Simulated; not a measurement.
# CH₅NOSSi: one molecule under many settings

How do the results and run time of CH₅NOSSi respond when the settings are drawn wide?

The runs use an electronic-structure code, Gaussian basis; the settings change from run to run.

## Step 1: The geometry

The geometry comes from an earlier relaxation with PBE0-D4 in a triple-zeta def2 set; it is a stationary point, not always the lowest conformer.

SMILES `N[SiH](O)C=S`, 10 atoms, charge 0, spin multiplicity 1.

Atoms are counted from 1 here; the program's logs count them from 0.

Bond lengths: N1–Si2 1.704 Å, N1–H6 1.008 Å, N1–H7 1.007 Å, Si2–O3 1.644 Å, Si2–C4 1.883 Å, Si2–H8 1.487 Å, O3–H9 0.959 Å, C4–S5 1.612 Å, C4–H10 1.094 Å. Angles: Si2–N1–H6 120.5°, Si2–N1–H7 118.6°, H6–N1–H7 110.7°, N1–Si2–O3 111.6°, N1–Si2–C4 115.6°, N1–Si2–H8 105.8°, O3–Si2–C4 102.2°, O3–Si2–H8 113.2°, C4–Si2–H8 108.7°, Si2–O3–H9 116.6°, Si2–C4–S5 121.9°, Si2–C4–H10 119.2°, S5–C4–H10 118.8°.

## Step 2: PBE0-DH/def2-mTZVPP

Options: coordinates scaled by 1.12.

in.yaml

```yaml
crystal:
  periodic: [false, false, false]
  atoms:
    - {symbol: N, position_ang: [-1.584880, -0.368804, 0.589013]}
    - {symbol: Si, position_ang: [0.202848, -0.502724, -0.065711]}
    - {symbol: O, position_ang: [1.404766, -0.795343, 1.298185]}
    - {symbol: C, position_ang: [0.972458, 1.238524, -0.972818]}
    - {symbol: S, position_ang: [-0.074154, 2.363351, -1.921570]}
    - {symbol: H, position_ang: [-1.898484, 0.513144, 1.220747]}
    - {symbol: H, position_ang: [-2.430679, -0.701794, -0.079292]}
    - {symbol: H, position_ang: [0.180677, -1.726281, -1.194597]}
    - {symbol: H, position_ang: [1.151254, -1.561898, 2.006019]}
    - {symbol: H, position_ang: [2.169265, 1.484368, -0.876502]}
basis:
  gaussian: {orbitals: def2-mTZVPP}
hamiltonian: {xc: {name: PBE0-DH}}
```

Run with:

```bash
dft run in.yaml --threads 4 --pin off --events-out ev --progress --plain --max-ram 10444MiB
```

Standard output:

```text
Functional definition: PBE0-DH
  name "PBE0-DH"
  cite "Brémond & Adamo, J. Chem. Phys. 135, 024106 (2011) doi:10.1063/1.3604569"
  cite "Perdew, Burke & Ernzerhof, Phys. Rev. Lett. 77, 3865 (1996) doi:10.1103/PhysRevLett.77.3865"
  parameter a = 1/2
  parameter c = 1/8
  exchange = (1 - a)*pbe_x + a*exact_x
  correlation = (1 - c)*pbe_c + c*(mp2_os + mp2_ss)
1334 factors; integrals over basis functions are off by at most 1.4e-3 eV
mean field evaluation 1: about -23345.1694 eV, gradient 5.7e1 eV
mean field evaluation 2: about -23345.1750 eV, gradient 5.7e1 eV
mean field evaluation 4: about -23351.2131 eV, gradient 5.6e0 eV
mean field evaluation 8: about -23351.2819 eV, gradient 8.1e-1 eV
mean field evaluation 16: about -23351.2836 eV, gradient 2.3e-3 eV
mean field -23351.28362125 eV, -858.1438450125 hartree, gradient 6.2e-6 eV, S^2 0.000000; 0 other end points of the search recorded, 0 dependent functions left out; unrestricted orbitals would lower it
13 core orbitals not correlated: weight in the atoms' cores, before any rotation towards them, 1.000 or more for the frozen orbitals, at most 0.000 for the correlated occupied ones
reference -23351.28363981 eV, -858.1438456944 hartree; 15, 15 occupied and 118, 118 virtual orbitals, 1334 factors
second order -28.33608309 eV of doubles, -0.00000000 eV of singles
Total energy: -23354.82565019 eV, -858.2740121753 hartree
```

Wall time 2.5 s (4 threads of Arm Neoverse V1, shared host); peak memory 0.31 GiB.

## Step 3: wB97X/6-31++G**

Set apart from the defaults: density fitting with cc-pVTZ-jkfit, high accuracy.

in.yaml

```yaml
crystal:
  periodic: [false, false, false]
  atoms:
    - {symbol: N, position_ang: [-1.415071, -0.329289, 0.525905]}
    - {symbol: Si, position_ang: [0.181115, -0.448860, -0.058671]}
    - {symbol: O, position_ang: [1.254255, -0.710128, 1.159094]}
    - {symbol: C, position_ang: [0.868266, 1.105825, -0.868587]}
    - {symbol: S, position_ang: [-0.066209, 2.110134, -1.715688]}
    - {symbol: H, position_ang: [-1.695075, 0.458164, 1.089953]}
    - {symbol: H, position_ang: [-2.170249, -0.626602, -0.070796]}
    - {symbol: H, position_ang: [0.161319, -1.541322, -1.066605]}
    - {symbol: H, position_ang: [1.027905, -1.394552, 1.791088]}
    - {symbol: H, position_ang: [1.936844, 1.325328, -0.782591]}
basis:
  gaussian: {orbitals: "6-31++G**", fitting: {mean_field: cc-pVTZ-jkfit}}
hamiltonian: {xc: {name: wB97X}}
accuracy: high
```

The command is unchanged.

Standard output (excerpt; [...] marks lines left out):

```text
Functional definition: wB97X
  name "wB97X"
  cite "Chai & Head-Gordon, J. Chem. Phys. 128, 084106 (2008) doi:10.1063/1.2834918"
  cite "Becke, J. Chem. Phys. 107, 8554 (1997) doi:10.1063/1.475007"
[...]
  # The coefficients of nought are those of the uniform gas.
[...]
      + exact_x_lr(omega)
[...]
      + integral(e_c_pw_opposite_spin*poly(b97_u_opposite, 1, cos1, cos2, cos3, cos4))
629 factors; integrals over basis functions are off by at most 2.7e-1 eV
629 factors; integrals over basis functions are off by at most 1.2e-3 eV
[...]
mean field -23367.78773461 eV, -858.7503599914 hartree, gradient 2.6e-8 eV, S^2 0.000000; 0 other end points of the search recorded, 0 dependent functions left out
reference -23367.78772799 eV, -858.7503597481 hartree; 28, 28 occupied and 105, 105 virtual orbitals, 629 factors
Total energy: -23367.78772799 eV, -858.7503597481 hartree
```

Run time: 14 s. Hardware: 4 threads of Arm Neoverse V1, shared host; peak memory 0.61 GiB.

## Step 4: r2SCAN0/def2-SVP

Set apart from the defaults: coordinates scaled by 1.25, D3(BJ) with three-body dispersion, high accuracy.

in.yaml

```yaml
crystal:
  periodic: [false, false, false]
  atoms:
    - {symbol: N, position_ang: [-1.768839, -0.411612, 0.657381]}
    - {symbol: Si, position_ang: [0.226393, -0.561075, -0.073339]}
    - {symbol: O, position_ang: [1.567819, -0.887660, 1.448867]}
    - {symbol: C, position_ang: [1.085332, 1.382281, -1.085734]}
    - {symbol: S, position_ang: [-0.082761, 2.637668, -2.144610]}
    - {symbol: H, position_ang: [-2.118844, 0.572705, 1.362441]}
    - {symbol: H, position_ang: [-2.712811, -0.783252, -0.088495]}
    - {symbol: H, position_ang: [0.201648, -1.926653, -1.333256]}
    - {symbol: H, position_ang: [1.284882, -1.743190, 2.238860]}
    - {symbol: H, position_ang: [2.421055, 1.656660, -0.978239]}
basis:
  gaussian: {orbitals: def2-SVP}
hamiltonian: {xc: {name: r2SCAN0}, dispersion: d3bjatm}
accuracy: high
output: {forces: true}
```

Launched as before.

Standard output (excerpt; [...] marks lines left out):

```text
Functional definition: r2SCAN0
  name "r2SCAN0"
  cite "Bursch, Neugebauer, Ehlert & Grimme, J. Chem. Phys. 156, 134105 (2022) doi:10.1063/5.0086040"
  cite "Furness, Kaplan, Ning, Perdew & Sun, J. Phys. Chem. Lett. 11, 8208 (2020) doi:10.1021/acs.jpclett.0c02405"
  cite "Furness, Kaplan, Ning, Perdew & Sun, J. Phys. Chem. Lett. 11, 9248 (2020) doi:10.1021/acs.jpclett.0c03077"
  parent r2scan
[...]
2234 factors; integrals over basis functions are off by at most 1.0e-8 eV
[...]
mean field -23344.92407929 eV, -857.9101361560 hartree, gradient 4.1e-8 eV, S^2 0.000000; 0 other end points of the search recorded, 0 dependent functions left out
[...]
reference -23344.92408001 eV, -857.9101361825 hartree; 28, 28 occupied and 75, 75 virtual orbitals, 2234 factors
Total energy: -23345.00603661 eV, -857.9131480319 hartree
Atom 0 at    -1.768839    -0.411612     0.657381 Å, force    -1.086073     1.412171    -0.867954 eV/Å
Atom 1 at     0.226393    -0.561075    -0.073339 Å, force    -0.614325    -0.063064     1.535522 eV/Å
Atom 2 at     1.567819    -0.887660     1.448867 Å, force    -4.059859    -3.033909     0.295750 eV/Å
Atom 3 at     1.085332     1.382281    -1.085734 Å, force    -0.624040     2.424400    -1.743498 eV/Å
Atom 4 at    -0.082761     2.637668    -2.144610 Å, force     3.997820    -4.397457     3.684964 eV/Å
Atom 5 at    -2.118844     0.572705     1.362441 Å, force     1.642313    -4.040050    -3.471887 eV/Å
Atom 6 at    -2.712811    -0.783252    -0.088495 Å, force     4.263727     1.998981     2.921976 eV/Å
Atom 7 at     0.201648    -1.926653    -1.333256 Å, force     0.055285     2.373789     2.259069 eV/Å
Atom 8 at     1.284882    -1.743190     2.238860 Å, force     0.884870     4.181797    -4.241501 eV/Å
Atom 9 at     2.421055     1.656660    -0.978239 Å, force    -4.459719    -0.856658    -0.372441 eV/Å
Dipole moment:    -0.202169    -0.450572     0.239337 e Å
```

It took 6.5 s on 4 threads of Arm Neoverse V1, shared host; peak memory 0.48 GiB.

Largest force 6.993 eV/Å, dipole 2.64 D.

## Step 5: B97M-V/def2-mTZVPP

Set apart from the defaults: high accuracy, the search for lower states set to off.

in.yaml

```yaml
crystal:
  periodic: [false, false, false]
  atoms:
    - {symbol: N, position_ang: [-1.415071, -0.329289, 0.525905]}
    - {symbol: Si, position_ang: [0.181115, -0.448860, -0.058671]}
    - {symbol: O, position_ang: [1.254255, -0.710128, 1.159094]}
    - {symbol: C, position_ang: [0.868266, 1.105825, -0.868587]}
    - {symbol: S, position_ang: [-0.066209, 2.110134, -1.715688]}
    - {symbol: H, position_ang: [-1.695075, 0.458164, 1.089953]}
    - {symbol: H, position_ang: [-2.170249, -0.626602, -0.070796]}
    - {symbol: H, position_ang: [0.161319, -1.541322, -1.066605]}
    - {symbol: H, position_ang: [1.027905, -1.394552, 1.791088]}
    - {symbol: H, position_ang: [1.936844, 1.325328, -0.782591]}
basis:
  gaussian: {orbitals: def2-mTZVPP}
hamiltonian: {xc: {name: B97M-V}}
accuracy: high
scf: {lower_state_search: off}
```

Launched as before.

Standard output (excerpt; [...] marks lines left out):

```text
Functional definition: B97M-V
  name "B97M-V"
  cite "Mardirossian & Head-Gordon, J. Chem. Phys. 142, 074111 (2015) doi:10.1063/1.4907719"
  cite "Becke, J. Chem. Phys. 107, 8554 (1997) doi:10.1063/1.475007"
  cite "Vydrov & Van Voorhis, J. Chem. Phys. 133, 244103 (2010) doi:10.1063/1.3521275"
  # Of w^i u^j: cxij and so on, Table III.
[...]
  gx(w, u) = cx00 + cx01*u + cx02*u^2 + (cx10 + cx11*u)*w
  gss(w, u) = css00 + css02*u^2 + css10*w + (css32*w^3 + css42*w^4)*u^2
  gos(w, u) = cos00 + cos01*u + cos03*u^3 + cos10*w + cos32*w^3*u^2
[...]
      + integral(e_c_pw_mod_opposite_spin*gos(b97_w_opposite, b97_u_opposite)) + vv10(b, c)
[...]
2938 factors; integrals over basis functions are off by at most 6.0e-9 eV
[...]
mean field -23366.34819154 eV, -858.6974577594 hartree, gradient 6.3e-9 eV, S^2 0.000000; 0 other end points of the search recorded, 0 dependent functions left out
reference -23366.34819714 eV, -858.6974579651 hartree; 28, 28 occupied and 118, 118 virtual orbitals, 2938 factors
Total energy: -23366.34819714 eV, -858.6974579651 hartree
Checks for a lower state left out: stability, starts, cluster_reference, orbital_swaps, neighbouring_geometries, increment
```

Run time: 16 s. Hardware: 4 threads of Arm Neoverse V1, shared host; peak memory 0.54 GiB.

## Step 6: SVWN5/cc-pVTZ-DK

Options: multiplicity 3, restricted open-shell orbitals.

Changes to in.yaml since step 5:

```diff
@@ -14,5 +14,4 @@
 basis:
-  gaussian: {orbitals: def2-mTZVPP}
-hamiltonian: {xc: {name: B97M-V}}
-accuracy: high
-scf: {lower_state_search: off}
+  gaussian: {orbitals: cc-pVTZ-DK}
+magnetization: {spin_polarized: false, initial_magnetization: 2}
+hamiltonian: {xc: {name: SVWN5}}
```

Same command.

Standard output:

```text
Functional definition: SVWN5
  name "SVWN5"
  cite "Dirac, Proc. Camb. Phil. Soc. 26, 376 (1930) doi:10.1017/S0305004100016108"
  cite "Slater, Phys. Rev. 81, 385 (1951) doi:10.1103/PhysRev.81.385"
  cite "Vosko, Wilk & Nusair, Can. J. Phys. 58, 1200 (1980) doi:10.1139/p80-159"
  exchange = slater_x
  correlation = vwn5_c
1349 factors; their error is unknown
mean field evaluation 1: about -23290.9743 eV, gradient 1.1e2 eV
mean field evaluation 2: about -23203.7100 eV, gradient 2.0e2 eV
mean field evaluation 4: about -23309.1877 eV, gradient 3.4e1 eV
mean field evaluation 8: about -23313.8214 eV, gradient 6.0e-1 eV
mean field evaluation 16: about -23313.7713 eV, gradient 2.8e-3 eV
mean field evaluation 32: about -23268.6075 eV, gradient 9.0e1 eV
mean field -23313.77131427 eV, -856.7652931577 hartree, gradient 8.0e-5 eV, S^2 2.000000; 2 other end points of the search recorded, 0 dependent functions left out
reference -23313.77135113 eV, -856.7652945122 hartree; 29, 27 occupied and 199, 201 virtual orbitals, 1349 factors
Total energy: -23313.77135113 eV, -856.7652945122 hartree
Relativity: scalar
```

Wall time 3.4 s (4 threads of Arm Neoverse V1, shared host); peak memory 0.46 GiB.

## Step 7: wPBEh/x2c-TZVPPall

Set apart from the defaults: density fitting with cc-pVTZ-jkfit.

Changes to in.yaml since step 6:

```diff
@@ -14,4 +14,4 @@
 basis:
-  gaussian: {orbitals: cc-pVTZ-DK}
-magnetization: {spin_polarized: false, initial_magnetization: 2}
-hamiltonian: {xc: {name: SVWN5}}
+  gaussian: {orbitals: x2c-TZVPPall, fitting: {mean_field: cc-pVTZ-jkfit}}
+hamiltonian: {xc: {name: wPBEh}}
+output: {forces: true}
```

The command is unchanged.

Standard output (excerpt; [...] marks lines left out):

```text
Functional definition: wPBEh
  name "wPBEh"
  cite "Heyd, Scuseria & Ernzerhof, J. Chem. Phys. 118, 8207 (2003) doi:10.1063/1.1564060"
  cite "Krukau, Vydrov, Izmaylov & Scuseria, J. Chem. Phys. 125, 224106 (2006) doi:10.1063/1.2404663"
  cite "Heyd & Scuseria, J. Chem. Phys. 120, 7274 (2004) doi:10.1063/1.1668634"
  cite "Ernzerhof & Perdew, J. Chem. Phys. 109, 3313 (1998) doi:10.1063/1.476928"
  cite "Perdew, Burke & Ernzerhof, Phys. Rev. Lett. 77, 3865 (1996) doi:10.1103/PhysRevLett.77.3865"
  parent pbe
[...]
629 factors; integrals over basis functions are off by at most 1.3e0 eV
629 factors; integrals over basis functions are off by at most 1.8e-7 eV
[...]
mean field -23410.49017914 eV, -860.3196458831 hartree, gradient 2.7e-5 eV, S^2 0.000000; 0 other end points of the search recorded, 0 dependent functions left out
[...]
Relativity: scalar
Atom 0 at    -1.415071    -0.329289     0.525905 Å, force    -0.035391     0.008345     0.003360 eV/Å
Atom 1 at     0.181115    -0.448860    -0.058671 Å, force    -0.000504    -0.012276    -0.034076 eV/Å
Atom 2 at     1.254255    -0.710128     1.159094 Å, force    -0.019712    -0.087361     0.081329 eV/Å
Atom 3 at     0.868266     1.105825    -0.868587 Å, force     0.044412     0.000307     0.012505 eV/Å
Atom 4 at    -0.066209     2.110134    -1.715688 Å, force    -0.006158     0.025399    -0.022516 eV/Å
Atom 5 at    -1.695075     0.458164     1.089953 Å, force    -0.003538    -0.038909    -0.031221 eV/Å
Atom 6 at    -2.170249    -0.626602    -0.070796 Å, force     0.024638     0.021687     0.033655 eV/Å
Atom 7 at     0.161319    -1.541322    -1.066605 Å, force    -0.002620     0.019031     0.021446 eV/Å
Atom 8 at     1.027905    -1.394552     1.791088 Å, force     0.033994     0.071999    -0.059676 eV/Å
Atom 9 at     1.936844     1.325328    -0.782591 Å, force    -0.035122    -0.008223    -0.004805 eV/Å
Dipole moment:    -0.198869    -0.272483     0.277049 e Å
```

Wall time 3.6 s (4 threads of Arm Neoverse V1, shared host); peak memory 0.68 GiB.

Largest force 0.121 eV/Å, dipole 2.10 D.

## Step 8: rPW86-PBE/STO-3G

Options: coordinates scaled by 0.92.

in.yaml

```yaml
crystal:
  periodic: [false, false, false]
  atoms:
    - {symbol: N, position_ang: [-1.301865, -0.302946, 0.483832]}
    - {symbol: Si, position_ang: [0.166625, -0.412951, -0.053977]}
    - {symbol: O, position_ang: [1.153915, -0.653318, 1.066366]}
    - {symbol: C, position_ang: [0.798805, 1.017359, -0.799100]}
    - {symbol: S, position_ang: [-0.060912, 1.941324, -1.578433]}
    - {symbol: H, position_ang: [-1.559469, 0.421511, 1.002757]}
    - {symbol: H, position_ang: [-1.996629, -0.576474, -0.065133]}
    - {symbol: H, position_ang: [0.148413, -1.418016, -0.981276]}
    - {symbol: H, position_ang: [0.945673, -1.282988, 1.647801]}
    - {symbol: H, position_ang: [1.781896, 1.219302, -0.719984]}
basis:
  gaussian: {orbitals: STO-3G}
hamiltonian: {xc: {name: rPW86-PBE}}
```

Same command.

Standard output:

```text
Functional definition: rPW86-PBE
  name "rPW86-PBE"
  cite "Murray, Lee & Langreth, J. Chem. Theory Comput. 5, 2754 (2009) doi:10.1021/ct900365q"
  cite "Perdew, Burke & Ernzerhof, Phys. Rev. Lett. 77, 3865 (1996) doi:10.1103/PhysRevLett.77.3865"
  parent pbe
  exchange = rpw86_x
  correlation = pbe_c
478 factors; integrals over basis functions are off by at most 3.0e-5 eV
mean field evaluation 1: about -23113.2796 eV, gradient 3.0e1 eV
mean field evaluation 2: about -23111.8077 eV, gradient 3.6e1 eV
mean field evaluation 4: about -23115.8078 eV, gradient 4.1e0 eV
mean field evaluation 8: about -23115.8147 eV, gradient 2.7e-2 eV
mean field -23115.81467721 eV, -849.4905209256 hartree, gradient 1.6e-5 eV, S^2 0.000000; 0 other end points of the search recorded, 0 dependent functions left out
reference -23115.81474843 eV, -849.4905235427 hartree; 28, 28 occupied and 10, 10 virtual orbitals, 478 factors
Total energy: -23115.81474843 eV, -849.4905235427 hartree
```

Wall time 1.1 s (4 threads of Arm Neoverse V1, shared host).

## Step 9: wPBEh/aug-cc-pVTZ

Options: a point charge of 0.50 e beside it.

in.yaml

```yaml
crystal:
  periodic: [false, false, false]
  atoms:
    - {symbol: N, position_ang: [-1.415071, -0.329289, 0.525905]}
    - {symbol: Si, position_ang: [0.181115, -0.448860, -0.058671]}
    - {symbol: O, position_ang: [1.254255, -0.710128, 1.159094]}
    - {symbol: C, position_ang: [0.868266, 1.105825, -0.868587]}
    - {symbol: S, position_ang: [-0.066209, 2.110134, -1.715688]}
    - {symbol: H, position_ang: [-1.695075, 0.458164, 1.089953]}
    - {symbol: H, position_ang: [-2.170249, -0.626602, -0.070796]}
    - {symbol: H, position_ang: [0.161319, -1.541322, -1.066605]}
    - {symbol: H, position_ang: [1.027905, -1.394552, 1.791088]}
    - {symbol: H, position_ang: [1.936844, 1.325328, -0.782591]}
basis:
  gaussian: {orbitals: aug-cc-pVTZ, point_charges: [{charge: 0.50, position_ang: [5.444, 0.104, -0.005]}]}
hamiltonian: {xc: {name: wPBEh}}
```

Same command.

Standard output (excerpt; [...] marks lines left out):

```text
Functional definition: wPBEh
  name "wPBEh"
  cite "Heyd, Scuseria & Ernzerhof, J. Chem. Phys. 118, 8207 (2003) doi:10.1063/1.1564060"
  cite "Krukau, Vydrov, Izmaylov & Scuseria, J. Chem. Phys. 125, 224106 (2006) doi:10.1063/1.2404663"
  cite "Heyd & Scuseria, J. Chem. Phys. 120, 7274 (2004) doi:10.1063/1.1668634"
  cite "Ernzerhof & Perdew, J. Chem. Phys. 109, 3313 (1998) doi:10.1063/1.476928"
  cite "Perdew, Burke & Ernzerhof, Phys. Rev. Lett. 77, 3865 (1996) doi:10.1103/PhysRevLett.77.3865"
  parent pbe
[...]
1655 factors; their error is unknown
146 factors; integrals over basis functions are off by at most 1.3e-6 eV
[...]
mean field -23361.66165883 eV, -858.5252308591 hartree, gradient 3.2e-5 eV, S^2 0.000000; 0 other end points of the search recorded, 0 dependent functions left out
reference -23361.66172670 eV, -858.5252333533 hartree; 28, 28 occupied and 325, 325 virtual orbitals, 1655 factors
Total energy: -23361.66172670 eV, -858.5252333533 hartree
```

Wall time 7 s (4 threads of Arm Neoverse V1, shared host); peak memory 1.1 GiB.

## Step 10: revPBE0/aug-pcseg-2

This run has a point charge of 2.00 e beside it, D4 dispersion.

Changes to in.yaml since step 9:

```diff
@@ -14,3 +14,3 @@
 basis:
-  gaussian: {orbitals: aug-cc-pVTZ, point_charges: [{charge: 0.50, position_ang: [5.444, 0.104, -0.005]}]}
-hamiltonian: {xc: {name: wPBEh}}
+  gaussian: {orbitals: aug-pcseg-2, point_charges: [{charge: 2.00, position_ang: [6.812, 0.486, 0.455]}]}
+hamiltonian: {xc: {name: revPBE0}, dispersion: d4}
```

Launched as before.

Standard output (excerpt; [...] marks lines left out):

```text
Functional definition: revPBE0
  name "revPBE0"
  cite "Zhang & Yang, Phys. Rev. Lett. 80, 890 (1998) doi:10.1103/PhysRevLett.80.890"
  cite "Adamo & Barone, J. Chem. Phys. 110, 6158 (1999) doi:10.1063/1.478522"
  cite "Perdew, Burke & Ernzerhof, Phys. Rev. Lett. 77, 3865 (1996) doi:10.1103/PhysRevLett.77.3865"
[...]
1563 factors; their error is unknown
[...]
a density is far from that of the atoms, so the factors are made again for it
2254 factors; integrals over basis functions are off by at most 8.3e-4 eV
mean field -23367.71337687 eV, -858.7476273949 hartree, gradient 5.2e-5 eV, S^2 0.000000; 0 other end points of the search recorded, 0 dependent functions left out
reference -23367.71347367 eV, -858.7476309523 hartree; 28, 28 occupied and 325, 325 virtual orbitals, 2254 factors
Total energy: -23368.27703736 eV, -858.7683415360 hartree
```

Wall time 27 s (4 threads of Arm Neoverse V1, shared host); peak memory 1.8 GiB.

## Step 11: All runs side by side

| level | charge | multiplicity | geometry | functions | energy (eV) | time |
| --- | --- | --- | --- | --- | --- | --- |
| PBE0-DH/def2-mTZVPP | 0 | 1 | scaled | 146 | -23354.826 | 2.5 s |
| wB97X/6-31++G** | 0 | 1 | relaxed | 133 | -23367.788 | 14 s |
| r2SCAN0/def2-SVP | 0 | 1 | scaled | 103 | -23345.006 | 6.5 s |
| B97M-V/def2-mTZVPP | 0 | 1 | relaxed | 146 | -23366.348 | 16 s |
| SVWN5/cc-pVTZ-DK | 0 | 3 | relaxed | 228 | -23313.771 | 3.4 s |
| wPBEh/x2c-TZVPPall | 0 | 1 | relaxed | 247 | -23410.490 | 3.6 s |
| rPW86-PBE/STO-3G | 0 | 1 | scaled | 38 | -23115.815 | 1.1 s |
| wPBEh/aug-cc-pVTZ | 0 | 1 | relaxed, point charge | 353 | -23361.662 | 7 s |
| revPBE0/aug-pcseg-2 | 0 | 1 | relaxed, point charge | 353 | -23368.277 | 27 s |

## Step 12: What came out

| quantity | value |
| --- | --- |
| runs | 9 |
| quickest | rPW86-PBE/STO-3G, 1.1 s |
| slowest | revPBE0/aug-pcseg-2, 27 s |
| spread of total energies, same state and geometry | 44.1 eV |

**Reading.** Run time spans a factor of 25, from rPW86-PBE/STO-3G to revPBE0/aug-pcseg-2. The jobs differ in tasks and options as well as level. Some of these runs are scalar-relativistic and others not, which shifts the totals of all-electron atoms past neon by eV; core potentials, where a basis has them, take the core out of the total altogether. At the PBE0-D4/def2-TZVP geometry and in the same state, runs without warnings or point charges leave forces up to 0.12 eV/Å (wPBEh/x2c-TZVPPall), against 7.0 eV/Å where the atoms were moved.
